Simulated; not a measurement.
# Cu: which structure is lowest, part 3 of 4

2 trial structures of Cu are relaxed, then compared.

DFT PBE, scalar-relativistic, plane waves, PAW.

## 7. A loose first relaxation (candidate B)

input.yaml

```yaml
crystal:
  lattice:
    - [-1.44279332, 1.44279332, 1.37608145]
    - [1.44279332, -1.44279332, 1.37608145]
    - [1.44279332, 1.44279332, -1.37608145]
  atoms:
    - { symbol: Cu, position: [0.0, 0.0, 0.0] }
basis:
  ecutwfc: 420
kpoints:
  mp_grid: { grid: [8, 8, 8] }
hamiltonian:
  xc: pbe
scf:
  occupations: { method: gaussian, width: 0.1 }
  lower_state_search: "off"
output:
  forces: true
  stress: true
  eigenvalues: true
relax:
  adjacent_minimum: "off"
  f_tol: 0.04
  max_steps: 70
  cell: { stress_tol: 0.4 }
```

Output:

```text
Warning: RAYON_NUM_THREADS=1 ignored (pool sized by the plan → 1); use --threads N
Engine: dft, x86_64-unknown-linux-gnu
Pseudopotentials: kind: paw
Pseudopotential: Cu, paw, valence charge 19, recommended cutoff 420 eV (normal), Cu.paw
Functional definition: PBE
  parameter kappa = 0.804
  parameter beta = 0.06672455060314922
  exchange = pbe_x(kappa = kappa, mu = beta*pi^2/3)
  correlation = pbe_c(beta = beta)
Crystal: 1 atoms, lattice volume = 11.458 Å³
Basis set: ecut = 420 eV, 225 PW (Γ), exchange–correlation on 36×36×36 points (8 copies of the dense FFT grid, shifted against one another)
Bands: 14, of which v1, the nominal top of the filled ones, is band 10 counted from 1 (9 counted from 0)
Symmetry: 16 space group operations
Space group: I4/mmm (ITA 139), of the structure as read, at distance tolerance 2.3e-5 Å
k-points: 59 of 512
Non-local potential: Cu, projectors of the file, l = 0: 3, l = 1: 2, l = 2: 3, l = 3: 1
PAW form: soft (Blöchl's): semilocal exchange-correlation on the pseudo side does not see the compensation charge
PAW one-centre angular grid: Cu, 590 points (default); XC on 64 Gauss nodes
Initial density: superposition of atomic densities (neutral atoms: chi_scale 0, normalization atom), corrected by the library's trained network
Initial wavefunctions: pseudopotential atomic-orbital guess
Functional: x = pbe(κ = 0.804, μ = 0.2195149727645171), c = pbe(β = 0.06672455060314922)
SCF iter   1: F=—  HF=-6625.090069 eV  |F-HF|=—  |Δ(HF+E_count)|=         —  Δρ=1.84e-3  dr2=1.32e-4  ethr=1.77e-3  ⟨swp⟩=5.4  Hψ=4126  notcnv=0
preconditioner: auto → none  [metal: Δε(μ)=0.082 eV  Ē_g=17.631 eV  σ=0.100 eV  W_gap=0.43  n_scr=0 (ndim 8)  ℏωp=36.4 eV  f_vac=0.000  D(μ)=1.03/eV (n_scr^D=12)]
SCF iter   2: F=—  HF=-6625.090186 eV  |F-HF|=—  |Δ(HF+E_count)|=   1.17e-4  Δρ=7.42e-4  dr2=1.16e-5  ethr=6.93e-7  ⟨swp⟩=2.3  Hψ=1798  notcnv=0
SCF iter   3: F=—  HF=-6625.090199 eV  |F-HF|=—  |Δ(HF+E_count)|=   1.32e-5  Δρ=3.55e-4  dr2=6.14e-6  ethr=6.10e-8  ⟨swp⟩=2.1  Hψ=1238  notcnv=0
iter 4 did not close the SCF: its close was put off for the readings that it lacked (scf_convergence_deferred on its scf_iter line)
SCF iter   4: F=-6625.090199 eV  HF=-6625.090199 eV  |F-HF|=2.88e-8  |Δ(HF+E_count)|=   1.83e-7  Δρ=1.32e-5  dr2=5.50e-9  ethr=3.23e-8  ⟨swp⟩=2.8  Hψ=1147  notcnv=0
iter 5 did not close the SCF: its close was put off for the readings that it lacked (scf_convergence_deferred on its scf_iter line)
SCF iter   5: F=-6625.090199 eV  HF=-6625.090199 eV  |F-HF|=4.69e-10  |Δ(HF+E_count)|=   9.66e-9  Δρ=4.48e-6  dr2=6.02e-10  ethr=2.89e-11  ⟨swp⟩=2.0  Hψ=1368  notcnv=0
SCF iter   6: F=-6625.090199 eV  HF=-6625.090199 eV  |F-HF|=7.28e-12  |Δ(HF+E_count)|=  7.79e-10  Δρ=2.89e-7  dr2=3.22e-12  ethr=3.17e-12  ⟨swp⟩=2.4  Hψ=2653  notcnv=0
SCF 1 converged in 6 iterations: F = -6625.090199 eV  dr2 = 3.22e-12
relax step   1: F+E_penalty+E_count = -6625.09019918 eV  Δ(F+E_penalty+E_count) = +0.000e0 eV  max|allowed force component| = 0.000e0 eV/Å  Δτ_max = 0.0000 Å  P = +7.483 GPa  Ω = 11.458 Å³  (6 SCF iters, dr2 threshold 1.00e-7 eV, accepted)
Crystal: 1 atoms, lattice volume = 11.722 Å³
Initial density: handed on by an earlier stage of this run
Initial wavefunctions: those handed on with the density
iter 1 solved again at ethr=2.97e-5 eV; its pass at ethr=3.10e-3 eV (dr2=5.64e-3 eV) is discarded
SCF iter   1: F=—  HF=-6625.100395 eV  |F-HF|=—  |Δ(HF+E_count)|=         —  Δρ=8.68e-3  dr2=5.68e-3  ethr=2.97e-5  ⟨swp⟩=1.0  Hψ=5324  notcnv=0
preconditioner: auto → none  [metal: Δε(μ)=0.084 eV  Ē_g=17.414 eV  σ=0.100 eV  W_gap=0.42  n_scr=0 (ndim 8)  ℏωp=36.0 eV  f_vac=0.000  D(μ)=0.93/eV (n_scr^D=12)]
SCF iter   2: F=—  HF=-6625.099216 eV  |F-HF|=—  |Δ(HF+E_count)|=   1.18e-3  Δρ=6.86e-4  dr2=3.29e-5  ethr=2.97e-5  ⟨swp⟩=2.2  Hψ=1128  notcnv=0
SCF iter   3: F=—  HF=-6625.099169 eV  |F-HF|=—  |Δ(HF+E_count)|=   4.69e-5  Δρ=4.75e-4  dr2=2.25e-5  ethr=1.73e-7  ⟨swp⟩=2.0  Hψ=1336  notcnv=0
SCF iter   4: F=—  HF=-6625.099162 eV  |F-HF|=—  |Δ(HF+E_count)|=   6.86e-6  Δρ=5.43e-5  dr2=8.73e-8  ethr=1.19e-7  ⟨swp⟩=2.3  Hψ=1163  notcnv=0
iter 5 did not close the SCF: its close was put off for the readings that it lacked (scf_convergence_deferred on its scf_iter line)
SCF iter   5: F=-6625.099163 eV  HF=-6625.099163 eV  |F-HF|=5.33e-10  |Δ(HF+E_count)|=   2.93e-7  Δρ=2.59e-6  dr2=5.73e-10  ethr=4.59e-10  ⟨swp⟩=2.0  Hψ=1389  notcnv=0
SCF iter   6: F=-6625.099163 eV  HF=-6625.099163 eV  |F-HF|=9.09e-13  |Δ(HF+E_count)|=  3.27e-11  Δρ=2.11e-7  dr2=3.12e-12  ethr=3.01e-12  ⟨swp⟩=1.4  Hψ=2225  notcnv=0
SCF 2 converged in 6 iterations: F = -6625.099163 eV  dr2 = 3.12e-12
relax step   2: F+E_penalty+E_count = -6625.09916262 eV  Δ(F+E_penalty+E_count) = -8.963e-3 eV  max|allowed force component| = 0.000e0 eV/Å  Δτ_max = 0.0000 Å  P = +3.735 GPa  Ω = 11.722 Å³  energy of the carried Pulay correction = -2.230e-4 eV  (6 SCF iters, dr2 threshold 1.00e-7 eV, accepted)
Crystal: 1 atoms, lattice volume = 11.997 Å³
iter 1 solved again at ethr=3.17e-5 eV; its pass at ethr=3.10e-3 eV (dr2=6.01e-3 eV) is discarded
SCF iter   1: F=—  HF=-6625.103664 eV  |F-HF|=—  |Δ(HF+E_count)|=         —  Δρ=8.85e-3  dr2=6.06e-3  ethr=3.17e-5  ⟨swp⟩=1.0  Hψ=5312  notcnv=0
preconditioner: auto → none  [metal: Δε(μ)=0.082 eV  Ē_g=17.143 eV  σ=0.100 eV  W_gap=0.40  n_scr=0 (ndim 8)  ℏωp=35.6 eV  f_vac=0.000  D(μ)=0.91/eV (n_scr^D=12)]
SCF iter   2: F=—  HF=-6625.102417 eV  |F-HF|=—  |Δ(HF+E_count)|=   1.25e-3  Δρ=6.93e-4  dr2=3.64e-5  ethr=3.17e-5  ⟨swp⟩=2.2  Hψ=1136  notcnv=0
SCF iter   3: F=—  HF=-6625.102363 eV  |F-HF|=—  |Δ(HF+E_count)|=   5.39e-5  Δρ=4.90e-4  dr2=2.46e-5  ethr=1.92e-7  ⟨swp⟩=2.0  Hψ=1336  notcnv=0
SCF iter   4: F=—  HF=-6625.102355 eV  |F-HF|=—  |Δ(HF+E_count)|=   7.70e-6  Δρ=5.21e-5  dr2=8.10e-8  ethr=1.29e-7  ⟨swp⟩=2.1  Hψ=1155  notcnv=0
iter 5 did not close the SCF: its close was put off for the readings that it lacked (scf_convergence_deferred on its scf_iter line)
SCF iter   5: F=-6625.102356 eV  HF=-6625.102356 eV  |F-HF|=7.09e-10  |Δ(HF+E_count)|=   2.65e-7  Δρ=3.17e-6  dr2=6.56e-10  ethr=4.26e-10  ⟨swp⟩=2.0  Hψ=1389  notcnv=0
SCF iter   6: F=-6625.102356 eV  HF=-6625.102356 eV  |F-HF|=3.64e-12  |Δ(HF+E_count)|=  6.82e-11  Δρ=2.97e-7  dr2=3.40e-12  ethr=3.45e-12  ⟨swp⟩=1.9  Hψ=2334  notcnv=0
SCF 3 converged in 6 iterations: F = -6625.102356 eV  dr2 = 3.40e-12
relax step   3: F+E_penalty+E_count = -6625.10235570 eV  Δ(F+E_penalty+E_count) = -3.193e-3 eV  max|allowed force component| = 0.000e0 eV/Å  Δτ_max = 0.0000 Å  P = +0.315 GPa  Ω = 11.997 Å³  energy of the carried Pulay correction = -4.502e-4 eV  (6 SCF iters, dr2 threshold 1.00e-7 eV, accepted)
Initial wavefunctions: pseudopotential atomic-orbital guess (no wavefunctions were taken with the density)
iter 1 solved again at ethr=1.46e-8 eV; its pass at ethr=3.10e-3 eV (dr2=2.76e-6 eV) is discarded
SCF iter   1: F=—  HF=-6625.102419 eV  |F-HF|=—  |Δ(HF+E_count)|=         —  Δρ=1.01e-3  dr2=2.73e-6  ethr=1.46e-8  ⟨swp⟩=3.0  Hψ=6520  notcnv=0
preconditioner: auto → none  [metal: Δε(μ)=0.079 eV  Ē_g=17.090 eV  σ=0.100 eV  W_gap=0.40  n_scr=0 (ndim 8)  ℏωp=35.6 eV  f_vac=0.000  D(μ)=0.98/eV (n_scr^D=12)]
SCF iter   2: F=—  HF=-6625.102671 eV  |F-HF|=—  |Δ(HF+E_count)|=   2.52e-4  Δρ=5.06e-4  dr2=7.68e-7  ethr=1.44e-8  ⟨swp⟩=1.0  Hψ=832  notcnv=0
SCF iter   3: F=—  HF=-6625.102747 eV  |F-HF|=—  |Δ(HF+E_count)|=   7.65e-5  Δρ=5.24e-5  dr2=7.50e-8  ethr=4.04e-9  ⟨swp⟩=1.3  Hψ=846  notcnv=0
iter 4 did not close the SCF: its close was put off for the readings that it lacked (scf_convergence_deferred on its scf_iter line)
SCF iter   4: F=-6625.102748 eV  HF=-6625.102747 eV  |F-HF|=8.56e-9  |Δ(HF+E_count)|=   4.74e-7  Δρ=5.43e-6  dr2=2.09e-10  ethr=3.95e-10  ⟨swp⟩=2.1  Hψ=1139  notcnv=0
iter 5 did not close the SCF: its close was put off for the readings that it lacked (scf_convergence_deferred on its scf_iter line)
SCF iter   5: F=-6625.102748 eV  HF=-6625.102748 eV  |F-HF|=1.09e-11  |Δ(HF+E_count)|=   8.57e-9  Δρ=4.31e-7  dr2=9.58e-12  ethr=1.10e-12  ⟨swp⟩=2.1  Hψ=1323  notcnv=0
SCF iter   6: F=-6625.102748 eV  HF=-6625.102748 eV  |F-HF|=9.09e-13  |Δ(HF+E_count)|=  1.82e-11  Δρ=5.45e-8  dr2=7.57e-14  ethr=1.00e-12  ⟨swp⟩=2.0  Hψ=2266  notcnv=0
SCF 4 converged in 6 iterations: F = -6625.102748 eV  dr2 = 7.57e-14
relax step   4: F+E_penalty+E_count = -6625.10274750 eV  Δ(F+E_penalty+E_count) = -3.918e-4 eV  max|allowed force component| = 0.000e0 eV/Å  Δτ_max = 0.0000 Å  P = +0.269 GPa  Ω = 11.997 Å³  stress off target by 3.06e-1 GPa  SCF on the basis re-selected at this cell (its energy is not comparable with the rows above)  (6 SCF iters)
basis re-selected at this cell: Δ(F+E_penalty+E_count) = -3.918e-4 eV, ΔP = -0.046 GPa vs the last step (what re-selecting the basis moved, of the pressure what is left beyond the Pulay correction that the steps carried, after the strain that the cell walked since its last selection, with what the two solves' SCF thresholds leave and, on support functions, any second-order correction that the steps lacked; it is no measure of the basis error at this ecutwfc). This SCF's stress stands 3.06e-1 GPa from its target on what of the cell is left free (relax.cell.stress_tol is 4.00e-1 GPa) and its largest allowed force component is 0.00e0 eV/Å (relax.f_tol is 4.00e-2 eV/Å): within both
SCF converged after 6 iterations
Free energy (F): -6625.102748 eV
Harris-Foulkes:  -6625.102748 eV  (|F-HF|=9.09e-13)
Internal energy: -6625.097847 eV  (E = F + TS)
E sigma→0 (E₀):  -6625.100297 eV
Entropy (-TS):   -0.004900 eV (-4.900 meV/atom)
Fermi energy:    16.519458 eV
--- Per-component energies (eV) ---
  E_band       = -365.057158
  E_kinetic    = 299.723701
  E_local      = -4078.771103  (includes V_loc(G=0)·N_el)
  E_nonlocal   = 390.059665
  E_hartree    = 1795.756448
  E_xc         = -89.431088
  E_vxc        = -115.400924  (∫ρ·V_xc dr)
  E_paw        = -1663.065420  (= ΣΔE_a)
  E_vpaw       = -452.181657  (= ΣTr[D̂ρ^β])
  E_aug_tail   = 0.000281  (compensation charges beyond the density's cutoff)
  E_ewald      = -3279.370332
  E_smearing   = -0.004900  (= −TS)
  E_closure    = -0.000000  (closes the sum)
  Σ components = -6625.102748   (vs F -6625.102748, Δ=0.00e0)
--- Forces (eV/Å), atoms counted from 1 ---
  atom   1  Cu    -0.00000000    -0.00000000    -0.00000000
  max |Σ_I F_I| component: 3.70e-32 eV/Å
--- Stress (GPa, compression-positive) ---
        0.251123       0.000000       0.000000
        0.000000       0.251123       0.000000
        0.000000      -0.000000       0.305869
  P = ⅓ Tr σ = 0.2694 GPa (2.694 kbar)
--- Band table (eV; the first three rows and the last of 59) ---
  k-point 0: bands = ["-96.1188", "-53.4337", "-53.4337", "-53.4291", "7.1472", "13.2809", "13.4574", "13.4574", "14.2944", "14.4696", "40.8866", "40.8866", "42.0457", "44.0520"]
  k-point 1: bands = ["-96.1168", "-53.4491", "-53.4342", "-53.4332", "7.7200", "13.2834", "13.3642", "13.6712", "14.2019", "14.4610", "35.6902", "39.8994", "40.8577", "41.3141"]
  k-point 2: bands = ["-96.1120", "-53.4864", "-53.4466", "-53.4322", "9.3057", "13.1433", "13.2669", "14.1255", "14.2202", "14.4473", "29.2266", "37.1115", "37.8306", "39.4174"]
  k-point 58: bands = ["-96.0938", "-53.5161", "-53.5161", "-53.5023", "11.8666", "11.9128", "14.9337", "14.9337", "14.9735", "23.9711", "23.9711", "25.6378", "29.4868", "30.0139"]
--- Relaxed structure (3 steps of the walk, 3 accepted, 1 SCFs on fresh bases) ---
  F+E_penalty+E_count = -6625.10274750 eV   max|allowed force component| = 0.000e0 eV/Å   (the final SCF, on the basis selected at the relaxed cell)
  cell:  # Å, volume = 11.9966 Å³
    - [-1.463575175012662, 1.463575175012662, 1.4001262387475573]
    - [1.463575175012662, -1.463575175012662, 1.4001262387475573]
    - [1.463575175012662, 1.463575175012662, -1.4001262387475573]
  atoms:
    - { symbol: Cu, position: [0.0, 0.0, 0.0] }
```

It took 2.9 s on 1 thread of an x86-64 CPU, shared host; peak memory 0.32 GiB.

Relaxation path:

| step | E - E(step 1) (eV/cell) | largest force component (eV/Å) | pressure (GPa) | volume (Å³) |
| --- | --- | --- | --- | --- |
| 1 | 0.0000 | 0.0000 | 7.48 | 11.46 |
| 2 | -0.0090 | 0.0000 | 3.73 | 11.72 |
| 3 | -0.0122 | 0.0000 | 0.32 | 12.00 |
| 4 | -0.0125 | 0.0000 | 0.27 | 12.00 |

Step 1 is the start. Step 4 repeats the geometry before it on a plane-wave basis chosen anew for that cell, so its energy need not be comparable with the rows above.

Lengths and angles in the start's conventional setting:

|  | before | after | change |
| --- | --- | --- | --- |
| a (Å) | 2.886 | 2.927 | +1.4 % |
| b (Å) | 2.886 | 2.927 | +1.4 % |
| c (Å) | 2.752 | 2.800 | +1.7 % |
| volume (Å³/atom) | 11.46 | 12.00 | +4.7 % |
| shortest distance (Å) | 2.461 | 2.499 | +1.5 % |
| space group (0.01 Å) | I4/mmm | I4/mmm | same |

The run keeps the 16 symmetry operations of the start, so it could not have lowered the symmetry.

[end of part 3 of 4]
